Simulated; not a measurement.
**GeH5 (doublet): one geometry, many settings at distance H1–H2 along a hydrogen transfer = 1.057 Å**

What do other methods and options give for GeH5 (doublet) at this geometry, and how long do they take?

Computed with an electronic-structure code, Gaussian basis. Level: the settings change from run to run.

8 further runs of the same task are left out: 7 that didn't finish, 1 set aside as unsound or not needed.

### Step 1. What is computed

The geometry derives from fragments relaxed apart (PBE0/def2-TZVP) and kept rigid, so it is no stationary point. A hydrogen atom is moved between rigid fragments. No spin-orbit coupling is included. The filled d shell of Ge may be among the frozen orbitals whatever the setting's name suggests; the logs give the count.

6 atoms, charge 0, spin multiplicity 2.

Atoms are counted from 1 here; the program's logs count them from 0.

Bond lengths: H2–Ge3 1.582 Å, Ge3–H4 1.539 Å, Ge3–H5 1.539 Å, Ge3–H6 1.539 Å. Angles: H2–Ge3–H4 107.7°, H2–Ge3–H5 107.7°, H2–Ge3–H6 107.7°, H4–Ge3–H5 111.2°, H4–Ge3–H6 111.2°, H5–Ge3–H6 111.2°.

### Step 2. MRCISD+Q(relaxed)(3,5)/6-31G

in.yaml

```yaml
crystal:
  periodic: [false, false, false]
  atoms:
    - {symbol: H, position_ang: [-2.602474, 0.000000, -0.000001]}
    - {symbol: H, position_ang: [-1.545474, 0.000000, 0.000000]}
    - {symbol: Ge, position_ang: [0.036526, 0.000000, 0.000000]}
    - {symbol: H, position_ang: [0.505195, -1.465915, 0.000000]}
    - {symbol: H, position_ang: [0.505195, 0.732957, -1.269519]}
    - {symbol: H, position_ang: [0.505194, 0.732957, 1.269520]}
basis:
  gaussian: {orbitals: 6-31G}
magnetization: {spin_polarized: false, initial_magnetization: 1}
correlation: {method: fic_mrcisd_q_relaxed, electrons: outside_noble_gas, active_space: {window: {electrons: 3, orbitals: 5}}}
scf: {lower_state_search: light}
```

On the command line:

```console
$ dft run in.yaml --threads 1 --pin off --events-out ev --progress --plain --max-ram 2393MiB
```

Standard output:

```text
Functional definition: HF
  name "HF"
  cite "Fock, Z. Phys. 61, 126 (1930) doi:10.1007/BF01340294"
  parent pbe
  exchange = exact_x
  correlation = 0
410 factors; integrals over basis functions are off by at most 6.6e-4 eV
mean field evaluation 1: about -56538.8231 eV, gradient 8.8e0 eV
mean field evaluation 2: about -56538.8262 eV, gradient 8.8e0 eV
mean field evaluation 4: about -56539.4023 eV, gradient 1.7e0 eV
mean field evaluation 8: about -56539.4465 eV, gradient 2.5e-3 eV
mean field -56539.44653136 eV, -2077.7863362143 hartree, gradient 4.1e-6 eV, S^2 0.750000; 0 other end points of the search recorded, 0 dependent functions left out
reference -56539.44653136 eV, -2077.7863362143 hartree; 19, 18 occupied and 20, 21 virtual orbitals, 410 factors
state -56540.18066548 eV, -2077.8133151453 hartree
contracted CI cycle   1: correlation 0.00000000 eV, 0.0000000000 hartree, residual 9.51e0 eV
contracted CI cycle   2: correlation -1.78653875 eV, -0.0656540881 hartree, residual 1.87e0 eV
contracted CI cycle   3: correlation -1.85510849 eV, -0.0681739796 hartree, residual 5.19e-1 eV
contracted CI cycle   4: correlation -1.85963839 eV, -0.0683404502 hartree, residual 1.68e-1 eV
contracted CI cycle   5: correlation -1.86017594 eV, -0.0683602051 hartree, residual 6.28e-2 eV
contracted CI cycle   6: correlation -1.86027295 eV, -0.0683637700 hartree, residual 3.12e-2 eV
contracted CI cycle   7: correlation -1.86029642 eV, -0.0683646325 hartree, residual 1.40e-2 eV
contracted CI cycle   8: correlation -1.86030087 eV, -0.0683647959 hartree, residual 5.40e-3 eV
contracted CI cycle   9: correlation -1.86030145 eV, -0.0683648173 hartree, residual 2.11e-3 eV
contracted CI cycle  10: correlation -1.86030154 eV, -0.0683648207 hartree, residual 7.87e-4 eV
state -56540.18066548 eV, -2077.8133151453 hartree; corrected -56542.13399372 eV, -2077.8850986342 hartree
Total energy: -56542.13399372 eV, -2077.8850986342 hartree
```

Run time: 2.4 s. Hardware: 1 thread of Intel Xeon Platinum 8259CL at 2.50GHz, shared host.

From the report: 50 determinants; active occupations 1.97, 1.00, 0.03, 0.00, 0.00.

### Step 3. MP2 on UHF/cc-pVDZ

in.yaml, as its differences from that of step 2:

```diff
@@ -10,5 +10,4 @@
 basis:
-  gaussian: {orbitals: 6-31G}
-magnetization: {spin_polarized: false, initial_magnetization: 1}
-correlation: {method: fic_mrcisd_q_relaxed, electrons: outside_noble_gas, active_space: {window: {electrons: 3, orbitals: 5}}}
-scf: {lower_state_search: light}
+  gaussian: {orbitals: cc-pVDZ}
+magnetization: {spin_polarized: true, initial_magnetization: 1}
+correlation: {method: mp2, electrons: outside_noble_gas}
```

Launched as before.

Standard output:

```text
Functional definition: HF
  name "HF"
  cite "Fock, Z. Phys. 61, 126 (1930) doi:10.1007/BF01340294"
  parent pbe
  exchange = exact_x
  correlation = 0
541 factors; integrals over basis functions are off by at most 1.0e-3 eV
mean field evaluation 1: about -56547.6220 eV, gradient 7.7e0 eV
mean field evaluation 2: about -56547.6277 eV, gradient 7.8e0 eV
mean field evaluation 4: about -56548.4923 eV, gradient 1.2e0 eV
mean field evaluation 8: about -56548.5303 eV, gradient 1.7e-4 eV
mean field -56548.53014545 eV, -2078.1201528748 hartree, gradient 4.0e-6 eV, S^2 0.771066; 0 other end points of the search recorded, 0 dependent functions left out
14 core orbitals not correlated: weight in the atoms' cores, before any rotation towards them, 0.999 or more for the frozen orbitals, at most 0.000 for the correlated occupied ones
reference -56548.53014545 eV, -2078.1201528748 hartree; 5, 4 occupied and 33, 34 virtual orbitals, 541 factors
second order -3.30477281 eV of doubles, -0.00000000 eV of singles
Total energy: -56551.83491826 eV, -2078.2416010355 hartree
```

Run time: 0.9 s. Hardware: 1 thread of Intel Xeon Platinum 8259CL at 2.50GHz, shared host.

From the report: ⟨S²⟩ of the determinant 0.771 (pure doublet: 0.75).

### Step 4. CISD/aug-cc-pVDZ

in.yaml, as its differences from that of step 3:

```diff
@@ -10,4 +10,4 @@
 basis:
-  gaussian: {orbitals: cc-pVDZ}
-magnetization: {spin_polarized: true, initial_magnetization: 1}
-correlation: {method: mp2, electrons: outside_noble_gas}
+  gaussian: {orbitals: aug-cc-pVDZ}
+magnetization: {spin_polarized: false, initial_magnetization: 1}
+correlation: {active_space: {ras: {orbitals: [4, 1, 62], electrons: 9, max_holes: 2, max_particles: 2}, fixed_orbitals: true}}
```

Same command.

Standard output:

```text
Functional definition: HF
  name "HF"
  cite "Fock, Z. Phys. 61, 126 (1930) doi:10.1007/BF01340294"
  parent pbe
  exchange = exact_x
  correlation = 0
827 factors; integrals over basis functions are off by at most 7.3e-4 eV
mean field evaluation 1: about -56547.5529 eV, gradient 9.4e0 eV
mean field evaluation 2: about -56547.5525 eV, gradient 9.4e0 eV
mean field evaluation 4: about -56548.3681 eV, gradient 9.9e-1 eV
mean field evaluation 8: about -56548.4028 eV, gradient 5.1e-3 eV
mean field -56548.40276046 eV, -2078.1154715627 hartree, gradient 2.1e-6 eV, S^2 0.750000; 0 other end points of the search recorded, 0 dependent functions left out
reference -56548.40276046 eV, -2078.1154715627 hartree; 19, 18 occupied and 62, 63 virtual orbitals, 827 factors
state -56552.71726583 eV, -2078.2740267109 hartree
Total energy: -56552.71726583 eV, -2078.2740267109 hartree
```

Wall time 7.5 s (1 thread of Intel Xeon Platinum 8259CL at 2.50GHz, shared host).

From the report: 83,134 determinants.

### Step 5. BCCD on ROHF/def2-mTZVP

in.yaml, as its differences from that of step 4:

```diff
@@ -10,4 +10,7 @@
 basis:
-  gaussian: {orbitals: aug-cc-pVDZ}
+  gaussian: {orbitals: def2-mTZVP}
 magnetization: {spin_polarized: false, initial_magnetization: 1}
-correlation: {active_space: {ras: {orbitals: [4, 1, 62], electrons: 9, max_holes: 2, max_particles: 2}, fixed_orbitals: true}}
+hamiltonian: {pseudopotentials: {relativity: scalar}}
+correlation: {method: bccd, electrons: outside_noble_gas}
+accuracy: high
+output: {forces: true}
```

Launched as before.

Standard output:

```text
Functional definition: HF
  name "HF"
  cite "Fock, Z. Phys. 61, 126 (1930) doi:10.1007/BF01340294"
  parent pbe
  exchange = exact_x
  correlation = 0
964 factors; integrals over basis functions are off by at most 4.7e-9 eV
mean field evaluation 1: about -57015.1042 eV, gradient 1.0e1 eV
mean field evaluation 2: about -57015.3094 eV, gradient 1.1e1 eV
mean field evaluation 4: about -57016.1189 eV, gradient 2.5e0 eV
mean field evaluation 8: about -57016.1764 eV, gradient 3.6e-1 eV
mean field evaluation 16: about -57016.1807 eV, gradient 1.4e-6 eV
mean field -57016.18067419 eV, -2095.3059928213 hartree, gradient 3.6e-8 eV, S^2 0.750000; 0 other end points of the search recorded, 0 dependent functions left out
mean field evaluation 32: about -57016.3219 eV, gradient 8.2e-1 eV
14 core orbitals not correlated: weight in the atoms' cores, before any rotation towards them, 0.999 or more for the frozen orbitals, at most 0.000 for the correlated occupied ones
reference -57016.18067419 eV, -2095.3059928213 hartree; 5, 4 occupied and 32, 33 virtual orbitals, 964 factors
second order -2.60360258 eV of doubles, -0.08310988 eV of singles
cycle   1  -3.23414045 eV  change   -5.4e-1 eV  update   6.5e-2
cycle   2  -3.47536243 eV  change   -2.4e-1 eV  update   2.9e-2
cycle   3  -3.48958170 eV  change   -1.4e-2 eV  update   1.0e-2
cycle   4  -3.48779622 eV  change    1.8e-3 eV  update   4.8e-3
cycle   5  -3.48776901 eV  change    2.7e-5 eV  update   1.7e-3
cycle   6  -3.48783390 eV  change   -6.5e-5 eV  update   4.1e-4
cycle   7  -3.48812803 eV  change   -2.9e-4 eV  update   9.7e-5
cycle   8  -3.48814346 eV  change   -1.5e-5 eV  update   2.7e-5
cycle   9  -3.48813468 eV  change    8.8e-6 eV  update   8.7e-6
cycle  10  -3.48814037 eV  change   -5.7e-6 eV  update   2.7e-6
cycle  11  -3.48814055 eV  change   -1.9e-7 eV  update   9.3e-7
cycle  12  -3.48814085 eV  change   -3.0e-7 eV  update   3.6e-7
cycle  13  -3.48814058 eV  change    2.7e-7 eV  update   1.5e-7
cycle  14  -3.48814059 eV  change   -9.7e-9 eV  update   6.5e-8
cycle  15  -3.48814058 eV  change    1.1e-8 eV  update   3.4e-8
cycle  16  -3.48814060 eV  change   -1.5e-8 eV  update   1.9e-8
cycle  17  -3.48814065 eV  change   -5.3e-8 eV  update   5.2e-8
cycle  18  -3.48814067 eV  change   -1.7e-8 eV  update   1.5e-8
cycle  19  -3.48814067 eV  change   -3.2e-9 eV  update   4.5e-9
cycle  20  -3.48814067 eV  change  -5.6e-10 eV  update   1.7e-9
cycle  21  -3.48814067 eV  change  -3.4e-10 eV  update  5.8e-10
the calculation of the forces begins
Total energy: -57019.66881486 eV, -2095.4341796265 hartree
Relativity: scalar
Atom 0 at    -2.602474     0.000000    -0.000001 Å, force    -0.387401     0.000000    -0.000000 eV/Å
Atom 1 at    -1.545474     0.000000     0.000000 Å, force    -1.135749    -0.000000    -0.000000 eV/Å
Atom 2 at     0.036526     0.000000     0.000000 Å, force     1.225987    -0.000009     0.000000 eV/Å
Atom 3 at     0.505195    -1.465915     0.000000 Å, force     0.099052    -0.047990     0.000000 eV/Å
Atom 4 at     0.505195     0.732957    -1.269519 Å, force     0.099055     0.023999    -0.041566 eV/Å
Atom 5 at     0.505194     0.732957     1.269520 Å, force     0.099055     0.023999     0.041567 eV/Å
Dipole moment:     0.097814     0.000000     0.000000 e Å
```

Run time: 8.5 s. Hardware: 1 thread of Intel Xeon Platinum 8259CL at 2.50GHz, shared host; peak memory 0.27 GiB.

From the report: correlation -3.4881 eV; largest double amplitude 0.05.

### Step 6. The runs in one table

Where basis and cores are those of an earlier UCCSDT(Q)/cc-pVDZ run (-56552.8431 eV), and the state is the same kind, the miss against it is given.

| level | correlated | functions | energy (eV) | from UCCSDT(Q) (meV) | time |
| --- | --- | --- | --- | --- | --- |
| MRCISD+Q(relaxed)(3,5)/6-31G | outside noble gas | 39 | -56542.1340 |  | 2.4 s |
| MP2 on UHF/cc-pVDZ | outside noble gas | 52 | -56551.8349 | 1008.2 | 0.9 s |
| CISD/aug-cc-pVDZ | outside noble gas | 81 | -56552.7173 |  | 7.5 s |
| BCCD on ROHF/def2-mTZVP (relativity set) | outside noble gas | 51 | -57019.6688 |  | 8.5 s |

### Step 7. Results

| quantity | value |
| --- | --- |
| runs | 4 |
| quickest | MP2 on UHF/cc-pVDZ, 0.9 s |
| slowest | BCCD on ROHF/def2-mTZVP (relativity set), 8.5 s |

What this shows: Total energies in different bases, with other cores or another treatment of relativity can't be set against each other. BCCD on ROHF/def2-mTZVP (relativity set) took 9 times as long as MP2 on UHF/cc-pVDZ; the jobs differ in more than the method.
